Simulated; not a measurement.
# C₄H₁₂N₂O₂W: one molecule under many settings, part 2 of 2

Gaussian basis; the settings change from run to run. Earlier steps stand in the parts before.

### 7 wB97/def2-mTZVPP

Options: charge +1, multiplicity 2.

in.yaml reads:

```yaml
crystal:
  periodic: [false, false, false]
  atoms:
    - {symbol: C, position_ang: [0.583228, 2.163277, -1.784567]}
    - {symbol: N, position_ang: [0.065563, 1.369326, -0.731704]}
    - {symbol: W, position_ang: [-0.287940, 0.001499, 0.308239]}
    - {symbol: N, position_ang: [0.719915, -1.367485, -0.124570]}
    - {symbol: C, position_ang: [1.728068, -2.164205, -0.720873]}
    - {symbol: O, position_ang: [0.084534, 0.503970, 2.095670]}
    - {symbol: C, position_ang: [0.567228, 1.655569, 2.728351]}
    - {symbol: O, position_ang: [-2.100001, -0.498766, 0.078346]}
    - {symbol: C, position_ang: [-2.768228, -1.655254, -0.341084]}
    - {symbol: H, position_ang: [-0.215528, 2.481146, -2.464416]}
    - {symbol: H, position_ang: [1.335118, 1.623610, -2.372049]}
    - {symbol: H, position_ang: [1.055903, 3.068295, -1.386830]}
    - {symbol: H, position_ang: [2.252604, -1.628679, -1.520772]}
    - {symbol: H, position_ang: [2.470378, -2.477331, 0.022243]}
    - {symbol: H, position_ang: [1.294135, -3.072016, -1.154824]}
    - {symbol: H, position_ang: [0.490988, 2.533939, 2.078868]}
    - {symbol: H, position_ang: [1.615681, 1.516937, 3.012461]}
    - {symbol: H, position_ang: [-0.015592, 1.837013, 3.636468]}
    - {symbol: H, position_ang: [-3.624648, -1.833116, 0.316344]}
    - {symbol: H, position_ang: [-2.113009, -2.532202, -0.311762]}
    - {symbol: H, position_ang: [-3.138396, -1.525538, -1.363531]}
basis:
  gaussian: {orbitals: def2-mTZVPP}
total_charge: 1
magnetization: {spin_polarized: true, initial_magnetization: 1}
hamiltonian: {xc: {name: wB97}}
output: {forces: true}
```

The run is started by

```bash
dft run in.yaml --threads 4 --pin off --events-out ev --progress --plain --max-ram 46080MiB --backend cpu
```

What it wrote, cut to the lines that bear on the results:

```text
Functional definition: wB97
  name "wB97"
  cite "Chai & Head-Gordon, J. Chem. Phys. 128, 084106 (2008) doi:10.1063/1.2834918"
  cite "Becke, J. Chem. Phys. 107, 8554 (1997) doi:10.1063/1.475007"
[...]
  # The coefficients of nought are those of the uniform gas.
[...]
      + integral(e_c_pw_opposite_spin*poly(b97_u_opposite, 1, cos1, cos2, cos3, cos4))
2384 factors; their error is unknown
865 factors; integrals over basis functions are off by at most 2.3e-5 eV
[...]
mean field -13238.99851946 eV, -486.5242218747 hartree, gradient 1.2e-6 eV, S^2 0.836175; 6 other end points of the search recorded, 0 dependent functions left out
[...]
reference -13238.99850564 eV, -486.5242213669 hartree; 40, 39 occupied and 228, 229 virtual orbitals, 2384 factors
Total energy: -13238.99850564 eV, -486.5242213669 hartree
[...]
Atom 11 at     1.055903     3.068295    -1.386830 Å, force     0.001985    -0.076992     0.038948 eV/Å
Atom 12 at     2.252604    -1.628679    -1.520772 Å, force    -0.151488     0.321254     0.131109 eV/Å
Atom 13 at     2.470378    -2.477331     0.022243 Å, force     0.055245     0.137386     0.018763 eV/Å
Atom 14 at     1.294135    -3.072016    -1.154824 Å, force    -0.039022     0.078036     0.000677 eV/Å
Atom 15 at     0.490988     2.533939     2.078868 Å, force    -0.024442    -0.033590    -0.030280 eV/Å
Atom 16 at     1.615681     1.516937     3.012461 Å, force    -0.040827    -0.067663    -0.027553 eV/Å
Atom 17 at    -0.015592     1.837013     3.636468 Å, force    -0.023163    -0.063394    -0.060011 eV/Å
Atom 18 at    -3.624648    -1.833116     0.316344 Å, force     0.061354     0.063695     0.017264 eV/Å
Atom 19 at    -2.113009    -2.532202    -0.311762 Å, force     0.030944     0.033726     0.020670 eV/Å
Atom 20 at    -3.138396    -1.525538    -1.363531 Å, force     0.031689     0.068774     0.039190 eV/Å
Dipole moment:     0.550411    -0.001865    -0.591321 e Å
```

It took 1.7 min on 4 threads of AMD EPYC 7R13, shared host; peak memory 2.1 GiB.

Largest force 5.211 eV/Å, ⟨S²⟩ 0.836.

### 8 RPBE/def2-SVPD

Set apart from the defaults: high accuracy.

Edit in.yaml of step 7 so:

```diff
@@ -25,6 +25,5 @@
 basis:
-  gaussian: {orbitals: def2-mTZVPP}
-total_charge: 1
-magnetization: {spin_polarized: true, initial_magnetization: 1}
-hamiltonian: {xc: {name: wB97}}
+  gaussian: {orbitals: def2-SVPD}
+hamiltonian: {xc: {name: RPBE}}
+accuracy: high
 output: {forces: true}
```

The run is started by

```bash
dft run in.yaml --threads 4 --pin off --events-out ev --progress --plain --max-ram 46080MiB --backend cuda --devices 0, --max-vram 37GiB
```

What it wrote, cut to the lines that bear on the results:

```text
Functional definition: RPBE
  name "RPBE"
  cite "Hammer, Hansen & Nørskov, Phys. Rev. B 59, 7413 (1999) doi:10.1103/PhysRevB.59.7413"
  cite "Perdew, Burke & Ernzerhof, Phys. Rev. Lett. 77, 3865 (1996) doi:10.1103/PhysRevLett.77.3865"
[...]
6122 factors; integrals over basis functions are off by at most 1.6e-8 eV
[...]
mean field -13241.10989142 eV, -486.6018133631 hartree, gradient 4.4e-8 eV, S^2 0.000000; 0 other end points of the search recorded, 0 dependent functions left out
[...]
reference -13241.10989824 eV, -486.6018136135 hartree; 40, 40 occupied and 257, 257 virtual orbitals, 6122 factors
Total energy: -13241.10989824 eV, -486.6018136135 hartree
Atom 0 at     0.583228     2.163277    -1.784567 Å, force     0.003807    -0.015782    -0.008840 eV/Å
Atom 1 at     0.065563     1.369326    -0.731704 Å, force     0.092827     0.739884    -0.417094 eV/Å
[...]
Atom 11 at     1.055903     3.068295    -1.386830 Å, force     0.240332     0.460032     0.162864 eV/Å
Atom 12 at     2.252604    -1.628679    -1.520772 Å, force     0.287434     0.231775    -0.405663 eV/Å
Atom 13 at     2.470378    -2.477331     0.022243 Å, force     0.392007    -0.177888     0.343874 eV/Å
Atom 14 at     1.294135    -3.072016    -1.154824 Å, force    -0.181355    -0.460642    -0.223254 eV/Å
Atom 15 at     0.490988     2.533939     2.078868 Å, force    -0.029105     0.455094    -0.290707 eV/Å
Atom 16 at     1.615681     1.516937     3.012461 Å, force     0.537443    -0.037617     0.166488 eV/Å
Atom 17 at    -0.015592     1.837013     3.636468 Å, force    -0.283088     0.115490     0.471222 eV/Å
Atom 18 at    -3.624648    -1.833116     0.316344 Å, force    -0.446047    -0.113712     0.321582 eV/Å
Atom 19 at    -2.113009    -2.532202    -0.311762 Å, force     0.292093    -0.453709     0.008084 eV/Å
Atom 20 at    -3.138396    -1.525538    -1.363531 Å, force    -0.209566     0.033744    -0.520923 eV/Å
Dipole moment:     0.148590    -0.001578    -0.157732 e Å
```

It took 8.5 s on 1 × H100 (card shared with other runs) with 4 threads of AMD EPYC 7R13, shared host.

Largest force 0.855 eV/Å, dipole 1.04 D.

### 9 PBE/def2-mTZVPP

This run has D3(BJ) with three-body dispersion.

Edit in.yaml of step 8 so:

```diff
@@ -25,5 +25,4 @@
 basis:
-  gaussian: {orbitals: def2-SVPD}
-hamiltonian: {xc: {name: RPBE}}
-accuracy: high
+  gaussian: {orbitals: def2-mTZVPP}
+hamiltonian: {xc: {name: PBE}, dispersion: d3bjatm}
 output: {forces: true}
```

The run is started by

```bash
dft run in.yaml --threads 4 --pin off --events-out ev --progress --plain --max-ram 46080MiB --backend cpu
```

What it wrote, cut to the lines that bear on the results:

```text
Functional definition: PBE
  name "PBE"
  cite "Perdew, Burke & Ernzerhof, Phys. Rev. Lett. 77, 3865 (1996) doi:10.1103/PhysRevLett.77.3865"
  parent pbe
[...]
2384 factors; their error is unknown
[...]
mean field -13237.68605577 eV, -486.4759897236 hartree, gradient 3.6e-5 eV, S^2 0.000000; 0 other end points of the search recorded, 0 dependent functions left out
[...]
reference -13237.68611202 eV, -486.4759917909 hartree; 40, 40 occupied and 228, 228 virtual orbitals, 2384 factors
Total energy: -13238.18181766 eV, -486.4942086371 hartree
Atom 0 at     0.583228     2.163277    -1.784567 Å, force     0.031697    -0.053948    -0.016894 eV/Å
Atom 1 at     0.065563     1.369326    -0.731704 Å, force     0.101933     0.933862    -0.539183 eV/Å
Atom 2 at    -0.287940     0.001499     0.308239 Å, force    -0.398170     0.004136     0.433050 eV/Å
[...]
Atom 11 at     1.055903     3.068295    -1.386830 Å, force     0.122593     0.235618     0.087119 eV/Å
Atom 12 at     2.252604    -1.628679    -1.520772 Å, force     0.147423     0.116327    -0.210274 eV/Å
Atom 13 at     2.470378    -2.477331     0.022243 Å, force     0.201709    -0.093766     0.179100 eV/Å
Atom 14 at     1.294135    -3.072016    -1.154824 Å, force    -0.096549    -0.235518    -0.113248 eV/Å
Atom 15 at     0.490988     2.533939     2.078868 Å, force    -0.018210     0.241766    -0.167222 eV/Å
Atom 16 at     1.615681     1.516937     3.012461 Å, force     0.282406    -0.019904     0.086645 eV/Å
Atom 17 at    -0.015592     1.837013     3.636468 Å, force    -0.149995     0.053993     0.245197 eV/Å
Atom 18 at    -3.624648    -1.833116     0.316344 Å, force    -0.231970    -0.053049     0.169802 eV/Å
Atom 19 at    -2.113009    -2.532202    -0.311762 Å, force     0.167849    -0.240683     0.005745 eV/Å
Atom 20 at    -3.138396    -1.525538    -1.363531 Å, force    -0.108867     0.018290    -0.273230 eV/Å
Dipole moment:     0.172364    -0.001690    -0.183273 e Å
```

Wall time 6 s (4 threads of AMD EPYC 7R13, shared host).

Largest force 1.084 eV/Å, dipole 1.21 D.

### 10 HSE06/def2-TZVP

Set apart from the defaults: coordinates scaled by 0.96.

in.yaml reads:

```yaml
crystal:
  periodic: [false, false, false]
  atoms:
    - {symbol: C, position_ang: [0.559899, 2.076746, -1.713184]}
    - {symbol: N, position_ang: [0.062941, 1.314553, -0.702436]}
    - {symbol: W, position_ang: [-0.276423, 0.001439, 0.295910]}
    - {symbol: N, position_ang: [0.691118, -1.312785, -0.119587]}
    - {symbol: C, position_ang: [1.658946, -2.077637, -0.692038]}
    - {symbol: O, position_ang: [0.081152, 0.483811, 2.011843]}
    - {symbol: C, position_ang: [0.544539, 1.589346, 2.619217]}
    - {symbol: O, position_ang: [-2.016001, -0.478815, 0.075212]}
    - {symbol: C, position_ang: [-2.657498, -1.589044, -0.327440]}
    - {symbol: H, position_ang: [-0.206907, 2.381900, -2.365840]}
    - {symbol: H, position_ang: [1.281714, 1.558666, -2.277167]}
    - {symbol: H, position_ang: [1.013667, 2.945563, -1.331357]}
    - {symbol: H, position_ang: [2.162500, -1.563532, -1.459941]}
    - {symbol: H, position_ang: [2.371563, -2.378238, 0.021353]}
    - {symbol: H, position_ang: [1.242369, -2.949135, -1.108631]}
    - {symbol: H, position_ang: [0.471348, 2.432581, 1.995714]}
    - {symbol: H, position_ang: [1.551054, 1.456260, 2.891963]}
    - {symbol: H, position_ang: [-0.014969, 1.763533, 3.491009]}
    - {symbol: H, position_ang: [-3.479662, -1.759792, 0.303690]}
    - {symbol: H, position_ang: [-2.028489, -2.430914, -0.299291]}
    - {symbol: H, position_ang: [-3.012860, -1.464516, -1.308989]}
basis:
  gaussian: {orbitals: def2-TZVP}
hamiltonian: {xc: {name: HSE06}}
```

The run is started by

```bash
dft run in.yaml --threads 4 --pin off --events-out ev --progress --plain --max-ram 46080MiB --backend cuda --devices 0, --max-vram 37GiB
```

What it wrote, cut to the lines that bear on the results:

```text
Functional definition: HSE06
  name "HSE06"
  cite "Heyd, Scuseria & Ernzerhof, J. Chem. Phys. 118, 8207 (2003) doi:10.1063/1.1564060"
  cite "Krukau, Vydrov, Izmaylov & Scuseria, J. Chem. Phys. 125, 224106 (2006) doi:10.1063/1.2404663"
  cite "Heyd & Scuseria, J. Chem. Phys. 120, 7274 (2004) doi:10.1063/1.1668634"
  cite "Ernzerhof & Perdew, J. Chem. Phys. 109, 3313 (1998) doi:10.1063/1.476928"
  cite "Perdew, Burke & Ernzerhof, Phys. Rev. Lett. 77, 3865 (1996) doi:10.1103/PhysRevLett.77.3865"
  parent pbe
[...]
  # The whole range is PBE's own exchange, as in plane waves. The composition of these papers is wPBEh.
[...]
2260 factors; their error is unknown
163 factors; integrals over basis functions are off by at most 2.6e-7 eV
[...]
mean field -13235.87696315 eV, -486.4095067962 hartree, gradient 1.7e-5 eV, S^2 0.000000; 0 other end points of the search recorded, 0 dependent functions left out
reference -13235.87702762 eV, -486.4095091652 hartree; 40, 40 occupied and 320, 320 virtual orbitals, 2260 factors
Total energy: -13235.87702762 eV, -486.4095091652 hartree
```

It took 2.8 s on 1 × H100 (card shared with other runs) with 4 threads of AMD EPYC 7R13, shared host.

### 11 The runs in one table

| level | charge | multiplicity | geometry | functions | energy (eV) | time |
| --- | --- | --- | --- | --- | --- | --- |
| PBE/def2-mTZVP | 0 | 1 | relaxed | 234 | -13237.868 | 7 s |
| rPW86-PBE/def2-SVP | 0 | 1 | relaxed | 204 | -13265.543 | 8 s |
| SVWN5/def2-mTZVPP | 1 | 2 | relaxed | 268 | -13146.128 | 13 s |
| B3LYP5/def2-SVPD | 0 | 1 | relaxed | 297 | -13231.369 | 6.5 s |
| r2SCAN/def2-mTZVP | 0 | 1 | relaxed | 234 | -13244.374 | 8.5 s |
| wB97/def2-mTZVPP | 1 | 2 | relaxed | 268 | -13238.999 | 1.7 min |
| RPBE/def2-SVPD | 0 | 1 | relaxed | 297 | -13241.110 | 8.5 s |
| PBE/def2-mTZVPP | 0 | 1 | relaxed | 268 | -13238.182 | 6 s |
| HSE06/def2-TZVP | 0 | 1 | scaled | 360 | -13235.877 | 2.8 s |

### 12 Summary of results

What follows sums up all 2 parts.

```
                                         quantity                      value
                                             runs                          9
                                         quickest     HSE06/def2-TZVP, 2.8 s
                                          slowest  wB97/def2-mTZVPP, 1.7 min
spread of total energies, same state and geometry                    34.2 eV
                  dipole, same state and geometry             1.04 to 1.21 D
```

**Reading.** Run time spans a factor of 36, from HSE06/def2-TZVP to wB97/def2-mTZVPP. The jobs differ in tasks and options as well as level. At the PBE0-D4/def2-TZVP geometry and in the same state, runs without warnings or point charges leave forces up to 1.08 eV/Å (PBE/def2-mTZVPP). At that geometry and state the dipole changes by 16 % between the lowest and highest value.
